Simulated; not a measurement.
# AsP: a listed cell, distorted in several ways, part 2 of 2

A set of self-consistent runs on AsP under moves of single atoms, random distortions, further strains and shifts, swapped elements, to map its energy surface near the listed cell.

DFT PBE, scalar-relativistic, plane waves, PAW.

### 7 Substitution of an element, cell strained: P → N, first probe

Against the listed cell: N takes all sites of P, and lengths are scaled by 0.904 as a first guess of the size; strain xx, yy, zz, yz, xz, xy = +5.5, +5.5, -0.5, +0.0, +0.0, +0.0 %; atoms moved by 0.03 Å root mean square, at most 0.03 Å.

Input file input.yaml:

```yaml
crystal:
  lattice:
    - [1.7584975959, 1.0152690603, 2.9938949575]
    - [-1.7584975959, 1.0152690603, 2.9938949575]
    - [0.0, -2.0305381208, 2.9938949575]
  atoms:
    - { symbol: "N", position: [0.7755293663, 0.7755293663, 0.7755293663] }
    - { symbol: As, position: [0.2244706337, 0.2244706337, 0.2244706337] }
basis:
  ecutwfc: 420
kpoints:
  mp_grid: { grid: [6, 6, 6] }
hamiltonian:
  xc: pbe
scf:
  occupations: { method: gaussian, width: 0.1 }
output:
  forces: true
  stress: true
  eigenvalues: true
```

Output (excerpt; [...] marks lines left out):

```text
Warning: RAYON_NUM_THREADS=1 ignored (pool sized by the plan → 1); use --threads N
[...]
Pseudopotentials: kind: paw
Pseudopotential: N, paw, valence charge 5, recommended cutoff 420 eV (normal), N.paw
Pseudopotential: As, paw, valence charge 15, recommended cutoff 420 eV (normal), As.paw
Functional definition: PBE
[...]
Crystal: 2 atoms, lattice volume = 32.071 Å³
Basis set: ecut = 420 eV, 623 PW (Γ), exchange–correlation on 50×50×50 points (8 copies of the dense FFT grid, shifted against one another)
Bands: 14, of which v1, the nominal top of the filled ones, is band 10 counted from 1 (9 counted from 0)
Symmetry: 6 space group operations
Space group: R3m (ITA 160), of the structure as read, at distance tolerance 3.2e-5 Å
k-points: 32 of 216 (time reversal used)
[...]
SCF iter   1: F=—  HF=-5237.957912 eV  |F-HF|=—  |Δ(HF+E_count)|=         —  Δρ=4.73e-3  dr2=3.25e-3  ethr=1.77e-3  ⟨swp⟩=5.1  Hψ=2380  notcnv=0
[...]
SCF iter   6: F=-5237.957544 eV  HF=-5237.957544 eV  |F-HF|=6.80e-10  |Δ(HF+E_count)|=  9.75e-10  Δρ=2.59e-6  dr2=1.58e-9  ethr=9.31e-11  ⟨swp⟩=1.8  Hψ=1445  notcnv=0
[...]
SCF converged after 6 iterations
Free energy (F): -5237.957544 eV
[...]
E sigma→0 (E₀):  -5237.957540 eV
Entropy (-TS):   -0.000008 eV (-0.004 meV/atom)
Fermi energy:    8.121578 eV
[...]
--- Forces (eV/Å), atoms counted from 1 ---
  atom   1  N     -0.00000000    -0.00000000     1.29549266
  atom   2  As     0.00000000     0.00000000    -1.29549820
[...]
--- Stress (GPa, compression-positive) ---
      -25.703137       0.000000      -0.000000
        0.000000     -25.703137      -0.000000
       -0.000000      -0.000000     -11.870575
  P = ⅓ Tr σ = -21.0923 GPa (-210.923 kbar)
--- Band table (eV; the first three rows and the last of 32) ---
  k-point 0: bands = ["-28.2217", "-28.2217", "-28.2006", "-28.2000", "-28.2000", "-7.5096", "1.2896", "6.1825", "6.1825", "6.8105", "11.1932", "12.3340", "12.3340", "18.5118"]
[...]
```

Run time: 1.2 s. Hardware: 1 thread of an Arm CPU, shared host; peak memory 0.28 GiB.

### 8 Substitution of an element, cell strained: P → N

input.yaml, as its differences from that of step 7:

```diff
@@ -11,3 +11,3 @@
 kpoints:
-  mp_grid: { grid: [6, 6, 6] }
+  mp_grid: { grid: [12, 12, 12] }
 hamiltonian:
@@ -15,3 +15,3 @@
 scf:
-  occupations: { method: gaussian, width: 0.1 }
+  occupations: { method: gaussian, width: 0.02 }
 output:
```

Output (excerpt; [...] marks lines left out):

```text
Warning: RAYON_NUM_THREADS=1 ignored (pool sized by the plan → 1); use --threads N
[...]
[... 4 set-up lines as earlier in the session ...]
[...]
Crystal: 2 atoms, lattice volume = 32.071 Å³
Basis set: ecut = 420 eV, 623 PW (Γ), exchange–correlation on 50×50×50 points (8 copies of the dense FFT grid, shifted against one another)
Bands: 14, of which v1, the nominal top of the filled ones, is band 10 counted from 1 (9 counted from 0)
[... 2 set-up lines as earlier in the session ...]
k-points: 189 of 1728 (time reversal used)
[...]
SCF iter   1: F=—  HF=-5237.934953 eV  |F-HF|=—  |Δ(HF+E_count)|=         —  Δρ=4.44e-3  dr2=2.53e-3  ethr=1.77e-3  ⟨swp⟩=6.0  Hψ=13476  notcnv=0
[...]
SCF iter   6: F=-5237.935053 eV  HF=-5237.935053 eV  |F-HF|=9.64e-10  |Δ(HF+E_count)|=   1.55e-8  Δρ=2.62e-6  dr2=1.38e-9  ethr=1.41e-10  ⟨swp⟩=1.5  Hψ=8151  notcnv=0
[...]
SCF converged after 6 iterations
Free energy (F): -5237.935053 eV
[...]
E sigma→0 (E₀):  -5237.935053 eV
Fermi energy:    8.272818 eV
[...]
--- Forces (eV/Å), atoms counted from 1 ---
  atom   1  N     -0.00000000    -0.00000000     1.34025565
  atom   2  As     0.00000000     0.00000000    -1.34023933
[...]
--- Stress (GPa, compression-positive) ---
      -25.716536       0.000000      -0.000000
        0.000000     -25.716536      -0.000000
        0.000000      -0.000000     -11.174616
  P = ⅓ Tr σ = -20.8692 GPa (-208.692 kbar)
--- Band table (eV; the first three rows and the last of 189) ---
  k-point 0: bands = ["-28.2245", "-28.2245", "-28.2014", "-28.2013", "-28.2013", "-7.4943", "1.3053", "6.2041", "6.2041", "6.8354", "11.1951", "12.3387", "12.3387", "18.5155"]
[...]
```

It took 5.8 s on 1 thread of an Arm CPU, shared host; peak memory 0.37 GiB.

### 9 A single atom displaced

Against the listed cell: atom 1 (P) moved by 0.15 Å.

Input file input.yaml:

```yaml
crystal:
  lattice:
    - [1.8426322155, 1.0638442056, 3.3262746275]
    - [-1.8426322155, 1.0638442056, 3.3262746275]
    - [0.0, -2.1276884113, 3.3262746275]
  atoms:
    - { symbol: P, position: [0.7923706346, 0.7710858662, 0.796589449] }
    - { symbol: As, position: [0.227477, 0.227477, 0.227477] }
basis:
  ecutwfc: 420
kpoints:
  mp_grid: { grid: [15, 15, 15] }
hamiltonian:
  xc: pbe
scf:
  occupations: { method: gaussian, width: 0.1 }
output:
  forces: true
  stress: true
  eigenvalues: true
```

Output (excerpt; [...] marks lines left out):

```text
Warning: RAYON_NUM_THREADS=1 ignored (pool sized by the plan → 1); use --threads N
[...]
[... 4 set-up lines as earlier in the session ...]
[...]
Crystal: 2 atoms, lattice volume = 39.122 Å³
Basis set: ecut = 420 eV, 773 PW (Γ), exchange–correlation on 54×54×54 points (8 copies of the dense FFT grid, shifted against one another)
Bands: 14, of which v1, the nominal top of the filled ones, is band 10 counted from 1 (9 counted from 0)
[... 1 set-up line as earlier in the session ...]
Space group: P1 (ITA 1), of the structure as read, at distance tolerance 3.4e-5 Å
k-points: 1688 of 3375 (time reversal used)
[...]
SCF iter   1: F=—  HF=-5611.593354 eV  |F-HF|=—  |Δ(HF+E_count)|=         —  Δρ=1.84e-3  dr2=1.24e-3  ethr=1.77e-3  ⟨swp⟩=5.8  Hψ=141888  notcnv=0
[...]
SCF iter   7: F=-5611.592678 eV  HF=-5611.592678 eV  |F-HF|=1.67e-9  |Δ(HF+E_count)|=   6.10e-8  Δρ=6.55e-6  dr2=2.08e-8  ethr=5.00e-10  ⟨swp⟩=6.5  Hψ=115013  notcnv=0
[...]
SCF converged after 7 iterations
Free energy (F): -5611.592678 eV
[...]
E sigma→0 (E₀):  -5611.592112 eV
Entropy (-TS):   -0.001132 eV (-0.566 meV/atom)
Fermi energy:    9.905461 eV
[...]
--- Forces (eV/Å), atoms counted from 1 ---
  atom   1  P     -0.25871154     0.20018082    -1.25160457
  atom   2  As     0.25871258    -0.20018141     1.25159465
[...]
--- Stress (GPa, compression-positive) ---
        3.307207      -0.500057       1.068505
       -0.500057       2.562544      -0.838336
        1.068504      -0.838336       4.997169
  P = ⅓ Tr σ = 3.6223 GPa (36.223 kbar)
--- Band table (eV; the first three rows and the last of 1688) ---
  k-point 0: bands = ["-26.6053", "-26.6049", "-26.5647", "-26.5626", "-26.5499", "-5.5708", "5.1446", "6.9907", "7.3380", "7.8347", "10.7562", "12.2139", "12.7139", "16.3334"]
[...]
```

Run time: 78 s. Hardware: 1 thread of an Arm CPU, shared host; peak memory 1.2 GiB.

### 10 A distortion that keeps the symmetry

Against the listed cell: strain xx, yy, zz, yz, xz, xy = -0.4, -0.4, +5.6, +0.0, +0.0, +0.0 %; atoms moved by 0.15 Å root mean square, at most 0.15 Å.

Input file input.yaml:

```yaml
crystal:
  lattice:
    - [1.8346720443, 1.0592483986, 3.5114815988]
    - [-1.8346720443, 1.0592483986, 3.5114815988]
    - [0.0, -2.1184967974, 3.5114815988]
  atoms:
    - { symbol: P, position: [0.7574911684, 0.7574911684, 0.7574911684] }
    - { symbol: As, position: [0.2425088316, 0.2425088316, 0.2425088316] }
basis:
  ecutwfc: 420
kpoints:
  mp_grid: { grid: [15, 15, 15] }
hamiltonian:
  xc: pbe
scf:
  occupations: { method: gaussian, width: 0.1 }
output:
  forces: true
  stress: true
  eigenvalues: true
```

Output (excerpt; [...] marks lines left out):

```text
Warning: RAYON_NUM_THREADS=1 ignored (pool sized by the plan → 1); use --threads N
[...]
[... 4 set-up lines as earlier in the session ...]
[...]
Crystal: 2 atoms, lattice volume = 40.945 Å³
Basis set: ecut = 420 eV, 785 PW (Γ), exchange–correlation on 60×60×60 points (8 copies of the dense FFT grid, shifted against one another)
Bands: 14, of which v1, the nominal top of the filled ones, is band 10 counted from 1 (9 counted from 0)
[... 2 set-up lines as earlier in the session ...]
k-points: 344 of 3375 (time reversal used)
[...]
SCF iter   1: F=—  HF=-5611.264033 eV  |F-HF|=—  |Δ(HF+E_count)|=         —  Δρ=1.71e-3  dr2=1.03e-3  ethr=1.77e-3  ⟨swp⟩=5.8  Hψ=28134  notcnv=0
[...]
SCF iter   6: F=-5611.263365 eV  HF=-5611.263365 eV  |F-HF|=2.21e-8  |Δ(HF+E_count)|=   5.92e-7  Δρ=8.46e-6  dr2=2.47e-8  ethr=5.00e-10  ⟨swp⟩=7.4  Hψ=25047  notcnv=0
[...]
SCF converged after 6 iterations
Free energy (F): -5611.263365 eV
[...]
E sigma→0 (E₀):  -5611.261668 eV
Entropy (-TS):   -0.003396 eV (-1.698 meV/atom)
Fermi energy:    8.696958 eV
[...]
--- Forces (eV/Å), atoms counted from 1 ---
  atom   1  P     -0.00000000    -0.00000000     1.37278375
  atom   2  As     0.00000000     0.00000000    -1.37277307
[...]
--- Stress (GPa, compression-positive) ---
       -5.213577      -0.000000      -0.000000
       -0.000000      -5.213577       0.000000
        0.000000       0.000000     -15.436080
  P = ⅓ Tr σ = -8.6211 GPa (-86.211 kbar)
--- Band table (eV; the first three rows and the last of 344) ---
  k-point 0: bands = ["-27.3470", "-27.3431", "-27.3431", "-27.3392", "-27.3392", "-5.3425", "3.4882", "5.7366", "7.7485", "7.7485", "12.2855", "12.2855", "12.5743", "14.3640"]
[...]
```

Run time: 16 s. Hardware: 1 thread of an Arm CPU, shared host; peak memory 0.49 GiB.

### 11 All points side by side

This closing draws on all 2 parts.

| step | case | energy (meV/atom) | pressure (GPa) | largest force (eV/Å) | gap on the mesh (eV) |
| --- | --- | --- | --- | --- | --- |
| 2 | random moves and strain, cell strained | +0.0 | 3.1 | 0.60 | 0.00 |
| 3 | a distortion that keeps the symmetry | +63.0* | 14.7 | 2.43 | 0.00 |
| 5 | substitution of an element, cell strained: As → N | n/a | -15.5 | 2.11 | 0.00 |
| 6 | a distortion that keeps the symmetry | +478.8* | 19.4 | 3.71 | 0.00 |
| 8 | substitution of an element, cell strained: P → N | n/a | -20.9 | 1.34 | 0.20 |
| 9 | a single atom displaced | -63.0* | 3.6 | 1.29 | 0.00 |
| 10 | a distortion that keeps the symmetry | +102.2* | -8.6 | 1.37 | 0.00 |

Energies are counted from step 2, with the smearing taken to zero; a star marks another k mesh, which can shift energies by itself, so starred rows don't rank against the others. Other atoms or functionals have another zero of energy (n/a). A gap of 0.00 means none on the mesh at this level.

**Reading.** Among the distorted cells of the listed formula and level the largest force, 3.71 eV/Å, comes in step 6, shared by 2 atoms. The distorted cells of the listed formula and level show no gap on the mesh. Spin polarisation is off in the runs that give these values; a magnetic solution could lie lower.

These are semilocal Kohn-Sham gaps, which aren't the measured quantity. Such gaps usually fall short of the measured ones.
